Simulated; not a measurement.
# SiP2O7: field gradients as cell or settings change, part 2 of 4

Aim: follow the field gradients at the nuclei of SiP2O7 through further changes. The cell is a COD entry. Its positions were relaxed in an earlier run. Planned: z stretched by -3 %, ions relaxed; z stretched by -2 %, ions relaxed; z stretched by -1 %, ions relaxed; z stretched by +1 %, ions relaxed.

DFT, PBE, plane-wave PAW, default files, scalar-relativistic, frozen cores. The steps go on from the part before.

## (3) Z stretched by -2 %, ions relaxed

The input, input.yaml:

```yaml
crystal:
  lattice:
    - [4.7158, 0.0, 0.0]
    - [-2.3579, 4.0840025992, 0.0]
    - [0.0, 0.0, 11.67866]
  atoms:
    - { symbol: Si, position: [0.0, 0.0, 0.0104003558] }
    - { symbol: Si, position: [0.0, 0.0, 0.5104003558] }
    - { symbol: P, position: [0.6666666667, 0.3333333333, 0.3911776184] }
    - { symbol: P, position: [0.3333333333, 0.6666666667, 0.8911776184] }
    - { symbol: P, position: [0.6666666667, 0.3333333333, 0.1296230666] }
    - { symbol: P, position: [0.3333333333, 0.6666666667, 0.6296230666] }
    - { symbol: O, position: [0.9450060969, 0.2734544979, 0.0971666319] }
    - { symbol: O, position: [0.671551599, 0.9450060969, 0.5971666319] }
    - { symbol: O, position: [0.7265455021, 0.671551599, 0.0971666319] }
    - { symbol: O, position: [0.0549939031, 0.7265455021, 0.5971666319] }
    - { symbol: O, position: [0.328448401, 0.0549939031, 0.0971666319] }
    - { symbol: O, position: [0.2734544979, 0.328448401, 0.5971666319] }
    - { symbol: O, position: [0.6666666667, 0.3333333333, 0.2604010421] }
    - { symbol: O, position: [0.3333333333, 0.6666666667, 0.7604010421] }
    - { symbol: O, position: [0.9450166157, 0.2734630851, 0.4236326738] }
    - { symbol: O, position: [0.6715535307, 0.9450166157, 0.9236326738] }
    - { symbol: O, position: [0.7265369149, 0.6715535307, 0.4236326738] }
    - { symbol: O, position: [0.0549833843, 0.7265369149, 0.9236326738] }
    - { symbol: O, position: [0.3284464693, 0.0549833843, 0.4236326738] }
    - { symbol: O, position: [0.2734630851, 0.3284464693, 0.9236326738] }
kpoints:
  mp_grid: { grid: [6, 6, 2] }
scf:
  occupations: { method: fermi_dirac, width: 0.02 }
hamiltonian:
  xc: pbe
  pseudopotentials: { kind: paw, frozen_core: stored }
output:
  forces: true
  stress: true
  populations: true
  efg: { quadrupole_moments_barn: { O: -0.02558 } }
relax:
  f_tol: 0.02
  max_steps: 60
```

Launch:

```console
dft run input.yaml --threads 4 --pin off --max-ram 8192MiB --backend cpu --events-out ev --progress --plain --runs-dir out
```

What it wrote:

```text
Warning: the atoms were moved onto the symmetric positions of the space group found under crystal.symmetry.tolerance 1.0e-5 (fractional; no operation is sought that the atoms, as they stand in a round, miss by more than twice it, and no atom is moved by as much as it), and the run uses the moved positions. Before a round's move an operation carried an atom to 4.64e-5 Å from where it should land, the largest such distance. Atom 16 (counting from 0) moved farthest, by 2.32e-5 Å; the longest move in fractions of the cell, of whichever atom, is 0.67 of the tolerance, in 1 round. To run the atoms as typed, lower crystal.symmetry.tolerance until the operations that they miss are no longer found, or set crystal.symmetry.detect: false (a key that needs symmetry detection or time reversal refuses this as the deck is read). The positions used, in the order of the run's atom list: position: [0.0, 0.0, 0.010399999999999972]; position: [0.0, 0.0, 0.5104]; position: [0.6666666666666667, 0.3333333333333333, 0.3911772759]; position: [0.3333333333333333, 0.6666666666666667, 0.8911772759]; position: [0.6666666666666667, 0.3333333333333333, 0.1296227241]; position: [0.3333333333333333, 0.6666666666666667, 0.6296227241]; position: [0.9450113563166667, 0.2734587914833333, 0.09716697904999998]; position: [0.6715525648333334, 0.9450113563166667, 0.5971669790499999]; position: [0.7265412085166667, 0.6715525648333334, 0.09716697904999998]; position: [0.05498864368333333, 0.7265412085166667, 0.5971669790499999]; position: [0.32844743516666663, 0.05498864368333333, 0.09716697904999998]; position: [0.2734587914833333, 0.32844743516666663, 0.5971669790499999]; position: [0.6666666666666667, 0.3333333333333333, 0.2604]; position: [0.3333333333333333, 0.6666666666666667, 0.7604]; position: [0.9450113563166667, 0.2734587914833333, 0.42363302095000005]; position: [0.6715525648333334, 0.9450113563166667, 0.92363302095]; position: [0.7265412085166667, 0.6715525648333334, 0.42363302095000005]; position: [0.05498864368333333, 0.7265412085166667, 0.92363302095]; position: [0.32844743516666663, 0.05498864368333333, 0.42363302095000005]; position: [0.2734587914833333, 0.32844743516666663, 0.92363302095]; The lattice was moved too: crystal.lattice keeps the space group found at crystal.symmetry.tolerance 1.0e-5 only nearly: the operation that it misses by the most changes a squared length by the fraction 1.41e-11. The run uses the lattice that is a stretch of the typed one, with no rotation, onto the one that keeps every operation to a double's rounding (on a very oblique basis the stretch itself rounds by more); the deck's lattice vector that moved farthest moved by 1.93e-11 Å. To run the lattice as typed, set crystal.symmetry.detect: false, as for the atoms. crystal.lattice made exact, in Å and degrees: [[4.715800000019251, 0.0, 0.0], [-2.3579000000096255, 4.084002599183328, 0.0], [0.0, 0.0, 11.67866]]. Pasted over the deck's crystal.lattice, beside positions in fractional coordinates, it runs the same cell (given as lengths and angles, that cell in the form's own orientation, a rigid turn of the misfit's size from the one run here, for which a checkpoint.post_process_only pass over this run's state can be refused: where this run relaxes nothing, give such a pass this deck's own crystal.lattice, as typed; behind a relaxation, as crystal.lattice, the state's own cell, identity.cell in its checkpoint.json), and a matrix so pasted ends this notice, except on a very skew basis of the lattice, where the rounding of the pasted numbers themselves can read as a misfit: the cell is then moved again, and that move is told again. The lattice as run is in this notice's lattice.as_run_ang field (Run.prep()["deck_notices"] in Python, the deck_notice line of an events file, deck_notices of dft run --dry-run=json, or deck_notices in record.json in the deck's checkpoint.write directory).
Warning: output.stress: scf.convergence.dr2_threshold = 1e-7 eV (the SCF's general default) is looser than the 2e-9 eV advised for a printed stress (1e-10 eV for each atom of the cell: 20). What an SCF threshold leaves in a stress goes as its square root, and in the free energy as the threshold itself, and one threshold admits the most on a small cell: of the crystals measured, under no hybrid functional and no lock of the moments, on runs that ended without the residual-converged pass, on stresses that held no estimate of that error, the worst erred by over 100 MPa in a component at 1e-7 eV an atom and by under 5 at 1e-10. Every solve of this run answers to scf.convergence.dr2_threshold, and the tensor of one is reported: a single SCF on the reported geometry and on this run's grids (its basis.xc_grid and basis.ecutrho_ratio typed), with scf.convergence.dr2_threshold at 2e-9 eV or tighter, prints it and tightens no other solve. Else set scf.convergence.dr2_threshold to 2e-9 eV or tighter. The threshold is an SCF's pass mark: one that does not reach it within its budget of iterations ends unconverged, or closes short of it on a stop that the run arms, and scf.convergence.dr2_threshold's page says what that costs each kind of run
Warning: RAYON_NUM_THREADS=4 ignored (pool sized by the plan → 4); use --threads N
[... 10 set-up lines as earlier in the session ...]
Crystal: 20 atoms, lattice volume = 224.923 Å³
Basis set: ecut = 420 eV, 4365 PW (Γ), exchange–correlation on 64×64×160 points (8 copies of the dense FFT grid, shifted against one another)
Bands: 76, of which v1, the nominal top of the filled ones, is band 56 counted from 1 (55 counted from 0)
[... 2 set-up lines as earlier in the session ...]
k-points: 16 of 72
[... 10 set-up lines as earlier in the session ...]
SCF iter   1: F=—  HF=-12248.707809 eV  |F-HF|=—  |Δ(HF+E_count)|=         —  Δρ=2.68e-3  dr2=5.80e-3  ethr=1.77e-3  ⟨swp⟩=7.6  Hψ=6514  notcnv=0  defer=99
preconditioner: auto → Resta (q_TF=auto, 2.429 Å⁻¹)  ε∞=3.2  [insulator: Δε(μ)=6.468 eV  Ē_g=17.675 eV  σ=0.020 eV  W_gap=1.00  n_scr=50 (ndim 8)  ℏωp=26.2 eV  f_vac=0.170  D(μ)=0.00/eV (n_scr^D=0)  ε∞_Penn≈3.2]
SCF iter   2: F=—  HF=-12248.711800 eV  |F-HF|=—  |Δ(HF+E_count)|=   3.99e-3  Δρ=1.32e-3  dr2=1.55e-3  ethr=5.18e-6  ⟨swp⟩=2.9  Hψ=2527  notcnv=0  defer=215
SCF iter   3: F=—  HF=-12248.713230 eV  |F-HF|=—  |Δ(HF+E_count)|=   1.43e-3  Δρ=3.23e-4  dr2=1.28e-4  ethr=1.38e-6  ⟨swp⟩=2.0  Hψ=1917  notcnv=0  defer=215
SCF iter   4: F=—  HF=-12248.713247 eV  |F-HF|=—  |Δ(HF+E_count)|=   1.69e-5  Δρ=9.46e-5  dr2=1.72e-5  ethr=1.15e-7  ⟨swp⟩=2.0  Hψ=1897  notcnv=0  defer=215
iter 5 did not close the SCF: its close was put off for the readings that it lacked (scf_convergence_deferred on its scf_iter line)
SCF iter   5: F=-12248.713251 eV  HF=-12248.713250 eV  |F-HF|=4.24e-7  |Δ(HF+E_count)|=   3.37e-6  Δρ=4.00e-5  dr2=3.01e-6  ethr=1.54e-8  ⟨swp⟩=2.0  Hψ=1823  notcnv=0  defer=215
SCF iter   6: F=-12248.713251 eV  HF=-12248.713251 eV  |F-HF|=8.51e-8  |Δ(HF+E_count)|=   9.38e-7  Δρ=1.17e-5  dr2=2.86e-7  ethr=2.69e-9  ⟨swp⟩=2.9  Hψ=4039  notcnv=0
SCF 1 converged in 6 iterations: F = -12248.713251 eV  dr2 = 2.86e-7
relax step   1: F+E_penalty+E_count = -12248.71325106 eV  Δ(F+E_penalty+E_count) = +0.000e0 eV  max|allowed force component| = 1.036e0 eV/Å  Δτ_max = 0.0000 Å  (6 SCF iters, dr2 threshold 1.00e-5 eV, accepted)
Initial density: handed on by an earlier stage of this run
Initial wavefunctions: those handed on with the density
iter 1 solved again at ethr=1.24e-6 eV; its pass at ethr=3.10e-3 eV (dr2=1.39e-3 eV) is discarded
SCF iter   1: F=—  HF=-12248.733779 eV  |F-HF|=—  |Δ(HF+E_count)|=         —  Δρ=9.00e-4  dr2=1.27e-3  ethr=1.24e-6  ⟨swp⟩=3.0  Hψ=4287  notcnv=0  defer=214
preconditioner: auto → Resta (q_TF=auto, 2.429 Å⁻¹)  ε∞=3.2  [insulator: Δε(μ)=6.457 eV  Ē_g=17.661 eV  σ=0.020 eV  W_gap=1.00  n_scr=50 (ndim 8)  ℏωp=26.2 eV  f_vac=0.171  D(μ)=0.00/eV (n_scr^D=0)  ε∞_Penn≈3.2]
SCF iter   2: F=—  HF=-12248.733248 eV  |F-HF|=—  |Δ(HF+E_count)|=   5.31e-4  Δρ=4.80e-4  dr2=4.17e-4  ethr=1.13e-6  ⟨swp⟩=2.1  Hψ=1820  notcnv=0  defer=214
SCF iter   3: F=—  HF=-12248.733144 eV  |F-HF|=—  |Δ(HF+E_count)|=   1.04e-4  Δρ=1.37e-4  dr2=3.40e-5  ethr=3.73e-7  ⟨swp⟩=2.2  Hψ=1675  notcnv=0  defer=214
SCF iter   4: F=-12248.733138 eV  HF=-12248.733137 eV  |F-HF|=7.39e-7  |Δ(HF+E_count)|=   6.43e-6  Δρ=3.82e-5  dr2=2.62e-6  ethr=3.03e-8  ⟨swp⟩=4.0  Hψ=3702  notcnv=0
SCF 2 converged in 4 iterations: F = -12248.733138 eV  dr2 = 2.62e-6
relax step   2: F+E_penalty+E_count = -12248.73313807 eV  Δ(F+E_penalty+E_count) = -1.989e-2 eV  max|allowed force component| = 6.398e-1 eV/Å  Δτ_max = 0.0056 Å  (4 SCF iters, dr2 threshold 6.71e-5 eV, accepted)
SCF iter   1: F=—  HF=-12248.752095 eV  |F-HF|=—  |Δ(HF+E_count)|=         —  Δρ=1.89e-3  dr2=6.65e-3  ethr=5.47e-5  ⟨swp⟩=4.1  Hψ=2753  notcnv=0  defer=214
preconditioner: auto → Resta (q_TF=auto, 2.429 Å⁻¹)  ε∞=3.2  [insulator: Δε(μ)=6.414 eV  Ē_g=17.616 eV  σ=0.020 eV  W_gap=1.00  n_scr=50 (ndim 8)  ℏωp=26.2 eV  f_vac=0.169  D(μ)=0.00/eV (n_scr^D=0)  ε∞_Penn≈3.2]
SCF iter   2: F=—  HF=-12248.750282 eV  |F-HF|=—  |Δ(HF+E_count)|=   1.81e-3  Δρ=9.69e-4  dr2=1.80e-3  ethr=5.94e-6  ⟨swp⟩=2.6  Hψ=1920  notcnv=0  defer=214
SCF iter   3: F=—  HF=-12248.749804 eV  |F-HF|=—  |Δ(HF+E_count)|=   4.77e-4  Δρ=3.57e-4  dr2=2.81e-4  ethr=1.61e-6  ⟨swp⟩=2.0  Hψ=1649  notcnv=0  defer=214
SCF iter   4: F=-12248.749737 eV  HF=-12248.749737 eV  |F-HF|=1.89e-7  |Δ(HF+E_count)|=   6.71e-5  Δρ=9.29e-5  dr2=1.86e-5  ethr=2.28e-8  ⟨swp⟩=4.0  Hψ=4996  notcnv=0
SCF 3 converged in 4 iterations: F = -12248.749737 eV  dr2 = 1.86e-5
relax step   3: F+E_penalty+E_count = -12248.74973694 eV  Δ(F+E_penalty+E_count) = -1.660e-2 eV  max|allowed force component| = 2.411e-2 eV/Å  Δτ_max = 0.0092 Å  (4 SCF iters, dr2 threshold 2.56e-5 eV, accepted)
iter 1 solved again at ethr=1.66e-8 eV; its pass at ethr=3.10e-3 eV (dr2=1.86e-5 eV) is discarded
SCF iter   1: F=—  HF=-12248.750005 eV  |F-HF|=—  |Δ(HF+E_count)|=         —  Δρ=9.29e-5  dr2=1.86e-5  ethr=1.66e-8  ⟨swp⟩=1.6  Hψ=2969  notcnv=0  defer=214
preconditioner: auto → Resta (q_TF=auto, 2.429 Å⁻¹)  ε∞=3.2  [insulator: Δε(μ)=6.418 eV  Ē_g=17.624 eV  σ=0.020 eV  W_gap=1.00  n_scr=50 (ndim 8)  ℏωp=26.2 eV  f_vac=0.169  D(μ)=0.00/eV (n_scr^D=0)  ε∞_Penn≈3.2]
SCF iter   2: F=—  HF=-12248.749738 eV  |F-HF|=—  |Δ(HF+E_count)|=   2.67e-4  Δρ=5.14e-5  dr2=7.60e-6  ethr=1.66e-8  ⟨swp⟩=1.8  Hψ=1039  notcnv=0  defer=214
SCF iter   3: F=—  HF=-12248.749739 eV  |F-HF|=—  |Δ(HF+E_count)|=   1.19e-6  Δρ=2.10e-5  dr2=8.76e-7  ethr=6.78e-9  ⟨swp⟩=2.0  Hψ=1466  notcnv=0  defer=214
SCF iter   4: F=-12248.749739 eV  HF=-12248.749739 eV  |F-HF|=2.33e-8  |Δ(HF+E_count)|=   8.81e-8  Δρ=5.64e-6  dr2=6.75e-8  ethr=8.93e-11  ⟨swp⟩=3.6  Hψ=4852  notcnv=0
SCF 4 converged in 4 iterations: F = -12248.749739 eV  dr2 = 6.75e-8
relax step   4: F+E_penalty+E_count = -12248.74973868 eV  Δ(F+E_penalty+E_count) = -1.739e-6 eV  max|allowed force component| = 2.438e-2 eV/Å  Δτ_max = 0.0000 Å  (4 SCF iters, accepted)
SCF iter   1: F=—  HF=-12248.750292 eV  |F-HF|=—  |Δ(HF+E_count)|=         —  Δρ=4.16e-4  dr2=3.00e-4  ethr=2.94e-6  ⟨swp⟩=2.2  Hψ=2456  notcnv=0  defer=215
preconditioner: auto → Resta (q_TF=auto, 2.429 Å⁻¹)  ε∞=3.2  [insulator: Δε(μ)=6.412 eV  Ē_g=17.618 eV  σ=0.020 eV  W_gap=1.00  n_scr=50 (ndim 8)  ℏωp=26.2 eV  f_vac=0.169  D(μ)=0.00/eV (n_scr^D=0)  ε∞_Penn≈3.2]
SCF iter   2: F=—  HF=-12248.750204 eV  |F-HF|=—  |Δ(HF+E_count)|=   8.84e-5  Δρ=1.74e-4  dr2=5.06e-5  ethr=2.68e-7  ⟨swp⟩=2.2  Hψ=1783  notcnv=0  defer=215
SCF iter   3: F=—  HF=-12248.750093 eV  |F-HF|=—  |Δ(HF+E_count)|=   1.11e-4  Δρ=6.14e-5  dr2=5.21e-6  ethr=4.52e-8  ⟨swp⟩=2.0  Hψ=1645  notcnv=0  defer=215
SCF iter   4: F=—  HF=-12248.750092 eV  |F-HF|=—  |Δ(HF+E_count)|=   1.25e-6  Δρ=1.37e-5  dr2=2.78e-7  ethr=4.65e-9  ⟨swp⟩=2.0  Hψ=1642  notcnv=0  defer=215
SCF iter   5: F=-12248.750092 eV  HF=-12248.750092 eV  |F-HF|=1.29e-8  |Δ(HF+E_count)|=   3.85e-9  Δρ=3.99e-6  dr2=2.89e-8  ethr=8.93e-11  ⟨swp⟩=5.0  Hψ=4236  notcnv=0
SCF 5 converged in 5 iterations: F = -12248.750092 eV  dr2 = 2.89e-8
relax step   5: F+E_penalty+E_count = -12248.75009203 eV  Δ(F+E_penalty+E_count) = -3.534e-4 eV  max|allowed force component| = 1.591e-2 eV/Å  Δτ_max = 0.0020 Å  (5 SCF iters, accepted)
NSCF: frozen V_eff on 16 k-points
the band table was solved once a step of the walk had ended and its energy, with any forces and stress, was formed, with the checks that follow a solve (7197 applications of the Hamiltonian). They found nothing against the state; the energy, forces and stress were not computed again (output.eigenvalues in the input reference)
SCF converged after 5 iterations
Free energy (F): -12248.750092 eV
Harris-Foulkes:  -12248.750092 eV  (|F-HF|=1.29e-8)
Internal energy: -12248.750092 eV  (E = F + TS)
E sigma→0 (E₀):  -12248.750092 eV
Fermi energy:    7.104028 eV
--- Per-component energies (eV) ---
[... 14 lines left out ...]
--- Forces (eV/Å), atoms counted from 1 ---
  atom   1  Si     0.00000000    -0.00000000     0.00000000
  atom   2  Si     0.00000000    -0.00000000     0.00000000
  atom   3  P     -0.00000000    -0.00000000    -0.01591016
  atom   4  P     -0.00000000     0.00000000    -0.01591016
  atom   5  P     -0.00000000    -0.00000000     0.01591016
  atom   6  P     -0.00000000     0.00000000     0.01591016
  atom   7  O      0.01404638    -0.00133494    -0.00595835
  atom   8  O      0.00817928     0.01149705    -0.00595835
  atom   9  O     -0.00586710     0.01283199    -0.00595835
  atom  10  O     -0.01404638     0.00133494    -0.00595835
  atom  11  O     -0.00817928    -0.01149705    -0.00595835
  atom  12  O      0.00586710    -0.01283199    -0.00595835
  atom  13  O     -0.00000000    -0.00000000     0.00000000
  atom  14  O      0.00000000     0.00000000     0.00000000
  atom  15  O      0.01404638    -0.00133494     0.00595835
  atom  16  O      0.00817928     0.01149705     0.00595835
  atom  17  O     -0.00586710     0.01283199     0.00595835
  atom  18  O     -0.01404638     0.00133494     0.00595835
  atom  19  O     -0.00817928    -0.01149705     0.00595835
  atom  20  O      0.00586710    -0.01283199     0.00595835
  max |Σ_I F_I| component: 2.52e-17 eV/Å
--- Stress (GPa, compression-positive) ---
        4.908839      -0.000012       0.000000
        0.000012       4.908839       0.000000
        0.000000       0.000000      15.263902
  P = ⅓ Tr σ = 8.3605 GPa (83.605 kbar)
--- PAW observables at the nuclei: V_zz in 10²¹ V/m², potentials from the cell's mean, atoms counted from 1 ---
  atom   1  Si V_zz =    +0.381120   η = 0.0000   by run symmetry: allowed
            electrostatic potential = -1354.349188 V   contact ρ = none
  atom   2  Si V_zz =    +0.381120   η = 0.0000   by run symmetry: allowed
            electrostatic potential = -1354.349188 V   contact ρ = none
  atom   3  P  V_zz =    +4.018750   η = 0.0000   by run symmetry: allowed
            electrostatic potential = -1488.135561 V   contact ρ = none
  atom   4  P  V_zz =    +4.018750   η = 0.0000   by run symmetry: allowed
            electrostatic potential = -1488.135561 V   contact ρ = none
  atom   5  P  V_zz =    +4.018750   η = 0.0000   by run symmetry: allowed
            electrostatic potential = -1488.135561 V   contact ρ = none
  atom   6  P  V_zz =    +4.018750   η = 0.0000   by run symmetry: allowed
            electrostatic potential = -1488.135561 V   contact ρ = none
  atom   7  O  V_zz =   +12.265194   η = 0.3259   by run symmetry: allowed   C_q = -7.5863 MHz
            electrostatic potential = -620.262297 V   contact ρ = none
  atom   8  O  V_zz =   +12.265194   η = 0.3259   by run symmetry: allowed   C_q = -7.5863 MHz
            electrostatic potential = -620.262297 V   contact ρ = none
  atom   9  O  V_zz =   +12.265194   η = 0.3259   by run symmetry: allowed   C_q = -7.5863 MHz
            electrostatic potential = -620.262297 V   contact ρ = none
  atom  10  O  V_zz =   +12.265194   η = 0.3259   by run symmetry: allowed   C_q = -7.5863 MHz
            electrostatic potential = -620.262297 V   contact ρ = none
  atom  11  O  V_zz =   +12.265194   η = 0.3259   by run symmetry: allowed   C_q = -7.5863 MHz
            electrostatic potential = -620.262297 V   contact ρ = none
  atom  12  O  V_zz =   +12.265194   η = 0.3259   by run symmetry: allowed   C_q = -7.5863 MHz
            electrostatic potential = -620.262297 V   contact ρ = none
  atom  13  O  V_zz =   +15.935627   η = 0.0000   by run symmetry: allowed   C_q = -9.8565 MHz
            electrostatic potential = -619.315688 V   contact ρ = none
  atom  14  O  V_zz =   +15.935627   η = 0.0000   by run symmetry: allowed   C_q = -9.8565 MHz
            electrostatic potential = -619.315688 V   contact ρ = none
  atom  15  O  V_zz =   +12.265194   η = 0.3259   by run symmetry: allowed   C_q = -7.5863 MHz
            electrostatic potential = -620.262297 V   contact ρ = none
  atom  16  O  V_zz =   +12.265194   η = 0.3259   by run symmetry: allowed   C_q = -7.5863 MHz
            electrostatic potential = -620.262297 V   contact ρ = none
  atom  17  O  V_zz =   +12.265194   η = 0.3259   by run symmetry: allowed   C_q = -7.5863 MHz
            electrostatic potential = -620.262297 V   contact ρ = none
  atom  18  O  V_zz =   +12.265194   η = 0.3259   by run symmetry: allowed   C_q = -7.5863 MHz
            electrostatic potential = -620.262297 V   contact ρ = none
  atom  19  O  V_zz =   +12.265194   η = 0.3259   by run symmetry: allowed   C_q = -7.5863 MHz
            electrostatic potential = -620.262297 V   contact ρ = none
  atom  20  O  V_zz =   +12.265194   η = 0.3259   by run symmetry: allowed   C_q = -7.5863 MHz
            electrostatic potential = -620.262297 V   contact ρ = none
--- Band table (eV; the first three rows and the last of 16) ---
[... 4 lines left out ...]
--- Relaxed structure (5 steps of the walk, 5 accepted, 0 SCFs on fresh bases) ---
  F+E_penalty+E_count = -12248.75009203 eV   max|allowed force component| = 1.591e-2 eV/Å
  atoms:
    - { symbol: Si, position: [-3.934231184964754e-20, -6.029194932835349e-20, 0.010399999999999972] }
    - { symbol: Si, position: [-3.9342311849647544e-20, -6.029194932835349e-20, 0.5104] }
    - { symbol: P, position: [0.6666666666666667, 0.3333333333333333, 0.39243086116821285] }
    - { symbol: P, position: [0.3333333333333333, 0.6666666666666667, 0.8924308611682128] }
    - { symbol: P, position: [0.6666666666666667, 0.3333333333333333, 0.12836913883178722] }
    - { symbol: P, position: [0.3333333333333333, 0.6666666666666667, 0.6283691388317871] }
    - { symbol: O, position: [0.9474652693404112, 0.27561240111000734, 0.09746426471576666] }
    - { symbol: O, position: [0.6718528682304038, 0.9474652693404112, 0.5974642647157667] }
    - { symbol: O, position: [0.7243875988899926, 0.6718528682304038, 0.09746426471576666] }
    - { symbol: O, position: [0.0525347306595888, 0.7243875988899926, 0.5974642647157667] }
    - { symbol: O, position: [0.3281471317695962, 0.052534730659588816, 0.09746426471576666] }
    - { symbol: O, position: [0.2756124011100074, 0.32814713176959626, 0.5974642647157667] }
    - { symbol: O, position: [0.6666666666666667, 0.3333333333333333, 0.2604] }
    - { symbol: O, position: [0.3333333333333333, 0.6666666666666667, 0.7604000000000001] }
    - { symbol: O, position: [0.9474652693404112, 0.27561240111000734, 0.4233357352842333] }
    - { symbol: O, position: [0.6718528682304038, 0.9474652693404112, 0.9233357352842334] }
    - { symbol: O, position: [0.7243875988899926, 0.6718528682304038, 0.4233357352842333] }
    - { symbol: O, position: [0.0525347306595888, 0.7243875988899926, 0.9233357352842334] }
    - { symbol: O, position: [0.3281471317695962, 0.052534730659588816, 0.4233357352842333] }
    - { symbol: O, position: [0.2756124011100074, 0.32814713176959626, 0.9233357352842334] }
--- Löwdin populations: 20 sites ---
  site symbol       q [e]
[... 20 lines left out ...]
  spilling = 0.017013 (of n_electrons = 112.000000)
```

Wall time 19 s (4 threads of Intel Xeon Platinum 8259CL at 2.50GHz (Skylake/Cascade Lake), shared host); peak memory 0.88 GiB.

The steps of the relaxation:

```tsv
step	energy change (eV)	largest force component (eV/Å)
1	0.0000	1.036
2	-0.0199	0.640
3	-0.0365	0.024
4	-0.0365	0.024
5	-0.0368	0.016
```

Atom 6 and its like (P) moved farthest, 0.015 Å; the mean move was 0.010 Å.

State: gap on the mesh 6.41 eV, largest force 0.016 eV/Å, pressure 8.4 GPa.

Against step 2 (V_zz in 10²¹ V/m²):

```tsv
site	atoms	V_zz, step 2	V_zz, step 3	η, step 2	η, step 3
Si	1, 2	0.46	0.38	0.00	0.00
P	3, 4, 5, …	3.94	4.02	0.00	0.00
O7	7, 8, 9, …	12.19	12.27	0.34	0.33
O13	13, 14	15.72	15.94	0.00	0.00
```

The sizes of the gradients above 0.15 moved by 1.7 % in the median, 17 % at the site that moves most (small gradients counted from 0.15; Si, 0.46 to 0.38). With rigid cores the core electrons don't respond to the crystal's field.

[end of part 2 of 4]
